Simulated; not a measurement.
**NaGeH (singlet): correlated methods under varied settings at angle Na2–Ge1–H3 = 87.9°**

What do other methods and options give for NaGeH (singlet) at this geometry, and how long do they take?

The runs use an electronic-structure code, Gaussian basis; the settings change from run to run.

28 further runs of the same task are left out: 16 for a known fault of the program, 10 that didn't finish, 2 set aside as unsound or not needed. Runs told in other sessions of the task aren't counted.

**1. The geometry**

The geometry derives from a PBE0/def2-TZVP stationary point (not a proven minimum). One angle is set to the value named; bond lengths are kept. No spin-orbit coupling is included. The filled d shell of Ge may be among the frozen orbitals whatever the setting's name suggests.

3 atoms, charge 0, spin multiplicity 1.

Atoms are counted from 1 here; the program's logs count them from 0.

Bond lengths: Ge1–H3 1.609 Å.

Coordinates:

```xyz
3

Ge    0.0000   -0.0143    0.6887
Na    0.0000   -0.0247   -2.2033
H     0.0000    1.5934    0.6239
```

**2. CCSD(T) on RHF/6-31G***

The input, in.yaml:

```yaml
crystal:
  periodic: [false, false, false]
  atoms:
    - {symbol: Ge, position_ang: [0.000000, -0.014299, 0.688675]}
    - {symbol: Na, position_ang: [0.000000, -0.024680, -2.203337]}
    - {symbol: H, position_ang: [0.000000, 1.593421, 0.623943]}
basis:
  gaussian: {orbitals: "6-31G*"}
magnetization: {spin_polarized: false}
correlation: {method: ccsd_t, electrons: valence, diis_vectors: 1}
output: {forces: true}
```

Run with:

```sh
> dft run in.yaml --threads 1 --pin off --events-out ev --progress --plain --max-ram 2393MiB
```

The log of the run:

```text
Functional definition: HF
  name "HF"
  cite "Fock, Z. Phys. 61, 126 (1930) doi:10.1007/BF01340294"
  parent pbe
  exchange = exact_x
  correlation = 0
501 factors; integrals over basis functions are off by at most 9.2e-4 eV
mean field evaluation 1: about -60883.9610 eV, gradient 5.2e0 eV
mean field evaluation 2: about -60883.9693 eV, gradient 5.2e0 eV
mean field evaluation 4: about -60884.1315 eV, gradient 8.9e-1 eV
mean field evaluation 8: about -60884.1334 eV, gradient 9.4e-4 eV
mean field evaluation 16: about -60877.6149 eV, gradient 1.3e1 eV
mean field evaluation 32: about -60882.5960 eV, gradient 4.0e-4 eV
mean field evaluation 64: about -60882.5960 eV, gradient 4.0e-4 eV
mean field evaluation 96: about -60875.7527 eV, gradient 1.1e0 eV
mean field evaluation 128: about -60877.8979 eV, gradient 8.5e0 eV
mean field evaluation 160: about -60870.6621 eV, gradient 3.3e0 eV
mean field -60884.13342501 eV, -2237.4506346211 hartree, gradient 3.4e-6 eV, S^2 0.000000; 6 other end points of the search recorded, 0 dependent functions left out; unrestricted orbitals would lower it
determinant -60884.13342501 eV, -2237.4506346211 hartree, with singles and doubles -60891.25635571 eV, -2237.7123974965 hartree
determinant -60882.59600553 eV, -2237.3941354973 hartree, with singles and doubles -60889.45403238 eV, -2237.6461633356 hartree
10 core orbitals not correlated: weight in the atoms' cores, before any rotation towards them, 1.000 or more for the frozen orbitals, at most 0.000 for the correlated occupied ones
reference -60884.13342501 eV, -2237.4506346211 hartree; 12, 12 occupied and 34, 34 virtual orbitals, 501 factors
second order -6.91646429 eV of doubles, -0.00000000 eV of singles
cycle   1  -7.10563088 eV  change   -7.8e-2 eV  update   2.2e-2
cycle   2  -7.11412365 eV  change   -8.5e-3 eV  update   7.6e-3
cycle   3  -7.11501935 eV  change   -9.0e-4 eV  update   3.1e-3
cycle   4  -7.11625311 eV  change   -1.2e-3 eV  update   1.6e-3
cycle   5  -7.11649729 eV  change   -2.4e-4 eV  update   9.8e-4
cycle   6  -7.11681735 eV  change   -3.2e-4 eV  update   5.7e-4
cycle   7  -7.11687653 eV  change   -5.9e-5 eV  update   4.1e-4
cycle   8  -7.11705828 eV  change   -1.8e-4 eV  update   3.0e-4
cycle   9  -7.11714958 eV  change   -9.1e-5 eV  update   2.2e-4
cycle  10  -7.11722949 eV  change   -8.0e-5 eV  update   1.4e-4
cycle  11  -7.11723689 eV  change   -7.4e-6 eV  update   1.0e-4
cycle  12  -7.11727105 eV  change   -3.4e-5 eV  update   8.1e-5
cycle  13  -7.11729120 eV  change   -2.0e-5 eV  update   6.3e-5
cycle  14  -7.11731735 eV  change   -2.6e-5 eV  update   4.3e-5
cycle  15  -7.11731709 eV  change    2.6e-7 eV  update   2.9e-5
cycle  16  -7.11732468 eV  change   -7.6e-6 eV  update   2.3e-5
cycle  17  -7.11732831 eV  change   -3.6e-6 eV  update   1.8e-5
cycle  18  -7.11733621 eV  change   -7.9e-6 eV  update   1.3e-5
cycle  19  -7.11733655 eV  change   -3.4e-7 eV  update   8.4e-6
cycle  20  -7.11733865 eV  change   -2.1e-6 eV  update   6.2e-6
cycle  21  -7.11733920 eV  change   -5.5e-7 eV  update   4.8e-6
cycle  22  -7.11734116 eV  change   -2.0e-6 eV  update   3.8e-6
cycle  23  -7.11734157 eV  change   -4.2e-7 eV  update   2.6e-6
cycle  24  -7.11734225 eV  change   -6.8e-7 eV  update   1.8e-6
cycle  25  -7.11734233 eV  change   -7.6e-8 eV  update   1.3e-6
cycle  26  -7.11734266 eV  change   -3.3e-7 eV  update   1.0e-6
cycle  27  -7.11734285 eV  change   -1.9e-7 eV  update   7.8e-7
perturbative correction -0.16401418 eV, -0.0060274099 hartree
the calculation of the forces begins
Total energy: -60891.41478204 eV, -2237.7182195565 hartree
Atom 0 at     0.000000    -0.014299     0.688675 Å, force     0.000000    -0.245298     0.082720 eV/Å
Atom 1 at     0.000000    -0.024680    -2.203337 Å, force    -0.000000     0.002141    -0.068634 eV/Å
Atom 2 at     0.000000     1.593421     0.623943 Å, force     0.000000     0.243156    -0.014086 eV/Å
Dipole moment:     0.000000    -0.011164    -1.003916 e Å
```

It took 7.5 s on 1 thread of Arm Neoverse V1, shared host.

From the report: correlation -7.2814 eV; T1 0.013; largest double amplitude 0.09.

**3. FCI/STO-3G**

Changes to in.yaml since step 2:

```diff
@@ -7,5 +7,5 @@
 basis:
-  gaussian: {orbitals: "6-31G*"}
-magnetization: {spin_polarized: false}
-correlation: {method: ccsd_t, electrons: valence, diis_vectors: 1}
+  gaussian: {orbitals: STO-3G}
+correlation: {method: fci, electrons: outside_noble_gas}
+accuracy: high
 output: {forces: true}
```

Same command.

The log of the run:

```text
Functional definition: HF
  name "HF"
  cite "Fock, Z. Phys. 61, 126 (1930) doi:10.1007/BF01340294"
  parent pbe
  exchange = exact_x
  correlation = 0
386 factors; integrals over basis functions are off by at most 1.3e-8 eV
mean field evaluation 1: about -60191.7859 eV, gradient 1.0e1 eV
mean field evaluation 2: about -60191.8428 eV, gradient 1.0e1 eV
mean field evaluation 4: about -60192.2127 eV, gradient 7.2e-1 eV
mean field evaluation 8: about -60192.2184 eV, gradient 4.6e-4 eV
mean field -60192.21835418 eV, -2212.0232247653 hartree, gradient 2.6e-8 eV, S^2 0.000000; 0 other end points of the search recorded, 0 dependent functions left out; unrestricted orbitals would lower it
mean field evaluation 16: about -60192.6397 eV, gradient 7.2e-1 eV
19 core orbitals not correlated, not the lowest: weight in the atoms' cores, before any rotation towards them, 0.957 or more for the frozen orbitals, at most 0.046 for the correlated occupied ones
reference -60192.21835418 eV, -2212.0232247653 hartree; 3, 3 occupied and 6, 6 virtual orbitals, 386 factors
state -60193.34353416 eV, -2212.0645743669 hartree
the calculation of the forces begins
Total energy: -60193.34353416 eV, -2212.0645743669 hartree
Atom 0 at     0.000000    -0.014299     0.688675 Å, force     0.000000     1.484520    -2.955677 eV/Å
Atom 1 at     0.000000    -0.024680    -2.203337 Å, force    -0.000000    -0.056264     2.779017 eV/Å
Atom 2 at     0.000000     1.593421     0.623943 Å, force    -0.000000    -1.428256     0.176660 eV/Å
Dipole moment:    -0.000000    -0.060756    -1.907055 e Å
```

Wall time 0.78 s (1 thread of Arm Neoverse V1, shared host).

From the report: 3,528 determinants, symmetry A'.

**4. BCCD(T) on RHF/6-31G**

Changes to in.yaml since step 3:

```diff
@@ -7,5 +7,5 @@
 basis:
-  gaussian: {orbitals: STO-3G}
-correlation: {method: fci, electrons: outside_noble_gas}
-accuracy: high
+  gaussian: {orbitals: 6-31G}
+magnetization: {spin_polarized: false}
+correlation: {method: bccd_t, electrons: all}
 output: {forces: true}
```

Same command.

The log of the run:

```text
Functional definition: HF
  name "HF"
  cite "Fock, Z. Phys. 61, 126 (1930) doi:10.1007/BF01340294"
  parent pbe
  exchange = exact_x
  correlation = 0
414 factors; integrals over basis functions are off by at most 4.0e-4 eV
mean field evaluation 1: about -60882.5190 eV, gradient 4.4e0 eV
mean field evaluation 2: about -60882.5414 eV, gradient 4.4e0 eV
mean field evaluation 4: about -60882.6729 eV, gradient 3.9e-1 eV
mean field evaluation 8: about -60882.6747 eV, gradient 1.1e-3 eV
mean field evaluation 16: about -60875.8725 eV, gradient 1.3e1 eV
mean field evaluation 32: about -60881.1293 eV, gradient 6.6e-2 eV
mean field evaluation 64: about -60881.1293 eV, gradient 3.6e-5 eV
mean field evaluation 96: about -60881.1293 eV, gradient 5.6e-3 eV
mean field evaluation 128: about -60876.6089 eV, gradient 8.8e0 eV
mean field evaluation 160: about -60882.6727 eV, gradient 2.5e-1 eV
mean field evaluation 192: about -60870.2744 eV, gradient 6.7e0 eV
mean field -60882.67466924 eV, -2237.3970263356 hartree, gradient 8.6e-6 eV, S^2 0.000000; 6 other end points of the search recorded, 0 dependent functions left out; unrestricted orbitals would lower it
determinant -60882.67466924 eV, -2237.3970263356 hartree, with singles and doubles -60889.65911161 eV, -2237.6536998583 hartree
determinant -60881.12930156 eV, -2237.3402351209 hartree, with singles and doubles -60887.91502875 eV, -2237.5896059953 hartree
reference -60882.67466924 eV, -2237.3970263356 hartree; 22, 22 occupied and 22, 22 virtual orbitals, 414 factors
second order -7.04037618 eV of doubles, -0.00000000 eV of singles
cycle   1  -6.98041960 eV  change    4.0e-3 eV  update   2.0e-2
cycle   2  -6.97057538 eV  change    9.8e-3 eV  update   4.2e-3
cycle   3  -6.97255972 eV  change   -2.0e-3 eV  update   2.9e-3
cycle   4  -6.97125701 eV  change    1.3e-3 eV  update   1.3e-3
cycle   5  -6.97121470 eV  change    4.2e-5 eV  update   7.2e-4
cycle   6  -6.97167267 eV  change   -4.6e-4 eV  update   3.8e-4
cycle   7  -6.97146213 eV  change    2.1e-4 eV  update   1.9e-4
cycle   8  -6.97170665 eV  change   -2.4e-4 eV  update   9.6e-5
cycle   9  -6.97172180 eV  change   -1.5e-5 eV  update   4.3e-5
cycle  10  -6.97171122 eV  change    1.1e-5 eV  update   1.6e-5
cycle  11  -6.97172434 eV  change   -1.3e-5 eV  update   6.7e-6
cycle  12  -6.97172202 eV  change    2.3e-6 eV  update   2.5e-6
cycle  13  -6.97172188 eV  change    1.4e-7 eV  update   1.0e-6
cycle  14  -6.97172263 eV  change   -7.5e-7 eV  update   4.3e-7
perturbative correction -0.13473110 eV, -0.0049512766 hartree
the calculation of the forces begins
Total energy: -60889.78112298 eV, -2237.6581836934 hartree
Atom 0 at     0.000000    -0.014299     0.688675 Å, force    -0.000000    -0.469900     0.276358 eV/Å
Atom 1 at     0.000000    -0.024680    -2.203337 Å, force     0.000000    -0.002744    -0.260581 eV/Å
Atom 2 at     0.000000     1.593421     0.623943 Å, force    -0.000000     0.472645    -0.015777 eV/Å
Dipole moment:    -0.000000    -0.034502    -0.812310 e Å
```

It took 12 s on 1 thread of Arm Neoverse V1, shared host.

From the report: correlation -7.1065 eV; largest double amplitude 0.13.

**5. CCSD(T) on UHF/cc-pVDZ**

Changes to in.yaml since step 4:

```diff
@@ -7,5 +7,6 @@
 basis:
-  gaussian: {orbitals: 6-31G}
-magnetization: {spin_polarized: false}
-correlation: {method: bccd_t, electrons: all}
+  gaussian: {orbitals: cc-pVDZ}
+magnetization: {spin_polarized: true, initial_magnetization: 0}
+hamiltonian: {pseudopotentials: {relativity: scalar}}
+correlation: {method: ccsd_t, electrons: valence}
 output: {forces: true}
```

Launched as before.

The log of the run:

```text
Functional definition: HF
  name "HF"
  cite "Fock, Z. Phys. 61, 126 (1930) doi:10.1007/BF01340294"
  parent pbe
  exchange = exact_x
  correlation = 0
540 factors; integrals over basis functions are off by at most 1.1e-3 eV
mean field evaluation 1: about -61362.2257 eV, gradient 3.5e0 eV
mean field evaluation 2: about -61362.2321 eV, gradient 3.5e0 eV
mean field evaluation 4: about -61362.4036 eV, gradient 2.4e-1 eV
mean field evaluation 8: about -61362.4052 eV, gradient 1.3e-6 eV
mean field evaluation 16: about -61362.8497 eV, gradient 7.3e-1 eV
mean field evaluation 32: about -61362.3848 eV, gradient 8.4e-1 eV
mean field evaluation 64: about -61362.4052 eV, gradient 4.0e-3 eV
mean field evaluation 96: about -61362.6973 eV, gradient 7.9e-3 eV
mean field evaluation 128: about -61362.6971 eV, gradient 8.1e-2 eV
mean field evaluation 160: about -61362.6973 eV, gradient 2.3e-6 eV
mean field evaluation 192: about -61362.8346 eV, gradient 8.1e-1 eV
mean field evaluation 224: about -61362.8637 eV, gradient 7.2e-4 eV
mean field evaluation 256: about -61362.8165 eV, gradient 7.7e-1 eV
mean field evaluation 288: about -61361.7093 eV, gradient 1.3e0 eV
mean field evaluation 320: about -61362.4124 eV, gradient 1.5e0 eV
mean field evaluation 352: about -61362.6792 eV, gradient 1.1e0 eV
mean field evaluation 384: about -61359.4673 eV, gradient 2.9e0 eV
mean field evaluation 416: about -61360.2212 eV, gradient 2.5e-3 eV
mean field evaluation 448: about -61359.9401 eV, gradient 1.0e0 eV
mean field evaluation 480: about -61360.8624 eV, gradient 1.8e-1 eV
mean field evaluation 512: about -61360.9003 eV, gradient 1.1e0 eV
mean field evaluation 544: about -61360.2210 eV, gradient 8.5e-2 eV
mean field evaluation 576: about -61360.0807 eV, gradient 7.8e-3 eV
mean field evaluation 608: about -61359.7451 eV, gradient 2.3e-3 eV
mean field evaluation 640: about -61359.6174 eV, gradient 1.9e-3 eV
mean field evaluation 672: about -61360.9838 eV, gradient 5.7e0 eV
mean field evaluation 704: about -61360.8053 eV, gradient 7.0e-1 eV
mean field evaluation 736: about -61359.3427 eV, gradient 1.2e0 eV
mean field evaluation 768: about -61359.7433 eV, gradient 9.1e-2 eV
mean field evaluation 800: about -61359.0586 eV, gradient 1.3e0 eV
mean field evaluation 832: about -61360.0807 eV, gradient 1.3e-2 eV
mean field evaluation 864: about -61355.7759 eV, gradient 8.4e0 eV
mean field evaluation 896: about -61359.9813 eV, gradient 4.3e-1 eV
mean field -61362.86366023 eV, -2255.0436462704 hartree, gradient 2.2e-6 eV, S^2 0.904216; 26 other end points of the search recorded, 0 dependent functions left out
determinant -61362.86366023 eV, -2255.0436462704 hartree, with singles and doubles -61365.98004582 eV, -2255.1581713286 hartree
determinant -61362.69726647 eV, -2255.0375314126 hartree, with singles and doubles -61365.78865967 eV, -2255.1511380175 hartree
determinant -61360.91270538 eV, -2254.9719500021 hartree, with singles and doubles -61364.23263394 eV, -2255.0939551264 hartree
determinant -61360.79451597 eV, -2254.9676066217 hartree, with singles and doubles -61363.84094629 eV, -2255.0795608708 hartree
determinant -61360.22121808 eV, -2254.9465383125 hartree, with singles and doubles -61363.07645532 eV, -2255.0514663460 hartree
determinant -61360.10706224 eV, -2254.9423431629 hartree, with singles and doubles -61363.18394534 eV, -2255.0554165314 hartree
determinant -61360.08068919 eV, -2254.9413739711 hartree, with singles and doubles -61363.20651984 eV, -2255.0562461287 hartree
determinant -61359.98256257 eV, -2254.9377678846 hartree, with singles and doubles -61362.96005590 eV, -2255.0471887460 hartree
determinant -61359.74513674 eV, -2254.9290426462 hartree, with singles and doubles -61362.59220185 eV, -2255.0336703591 hartree
determinant -61359.61741288 eV, -2254.9243488809 hartree, with singles and doubles -61362.54381830 eV, -2255.0318922964 hartree
determinant -61362.86366023 eV, -2255.0436462704 hartree, with singles and doubles -61365.98326762 eV, -2255.1582897276 hartree
determinant -61362.69726647 eV, -2255.0375314126 hartree, with singles and doubles -61365.80683422 eV, -2255.1518059196 hartree
determinant -61362.45050745 eV, -2255.0284631860 hartree, with singles and doubles -61365.89438689 eV, -2255.1550234210 hartree
determinant -61362.40520837 eV, -2255.0267984755 hartree, with singles and doubles -61365.91529119 eV, -2255.1557916397 hartree
determinant -61360.86750299 eV, -2254.9702888450 hartree, with singles and doubles -61364.31115919 eV, -2255.0968408761 hartree
determinant -61360.86051425 eV, -2254.9700320136 hartree, with singles and doubles -61364.29697470 eV, -2255.0963196060 hartree
10 core orbitals not correlated: weight in the atoms' cores, before any rotation towards them, 1.000 or more for the frozen orbitals, at most 0.000 for the correlated occupied ones
reference -61362.86366023 eV, -2255.0436462704 hartree; 12, 12 occupied and 28, 28 virtual orbitals, 540 factors
second order -2.49257284 eV of doubles, -0.00000000 eV of singles
cycle   1  -3.11960775 eV  change   -3.6e-7 eV  update   4.7e-6
cycle   2  -3.11960786 eV  change   -1.1e-7 eV  update   3.4e-6
cycle   3  -3.11960785 eV  change    1.3e-8 eV  update   2.3e-6
cycle   4  -3.11960762 eV  change    2.3e-7 eV  update   9.9e-7
cycle   5  -3.11960761 eV  change    1.3e-8 eV  update   5.2e-7
cycle   6  -3.11960741 eV  change    2.0e-7 eV  update   2.5e-7
cycle   7  -3.11960735 eV  change    6.8e-8 eV  update   1.2e-7
perturbative correction -0.10836150 eV, -0.0039822117 hartree
the calculation of the forces begins
mean field evaluation 928: about -61362.8637 eV, gradient 2.2e-6 eV
Total energy: -61366.09162907 eV, -2255.1622719376 hartree
Relativity: scalar
Atom 0 at     0.000000    -0.014299     0.688675 Å, force     0.000000     0.002771    -0.038578 eV/Å
Atom 1 at     0.000000    -0.024680    -2.203337 Å, force    -0.000000     0.003637     0.044575 eV/Å
Atom 2 at     0.000000     1.593421     0.623943 Å, force     0.000000    -0.006408    -0.005997 eV/Å
Dipole moment:     0.000000    -0.064016    -1.326830 e Å
```

It took 48 s on 1 thread of Arm Neoverse V1, shared host.

From the report: ⟨S²⟩ of the determinant 0.904 (pure singlet: 0.00); correlation -3.2280 eV; T1 0.028; largest double amplitude 0.05. The determinant of CCSD(T) (⟨S²⟩ 0.90) is far from a pure spin state, so its energy mixes those of several spin states; high orders of coupled cluster remove much of that, low ones don't.

[end of part 1 of 2]
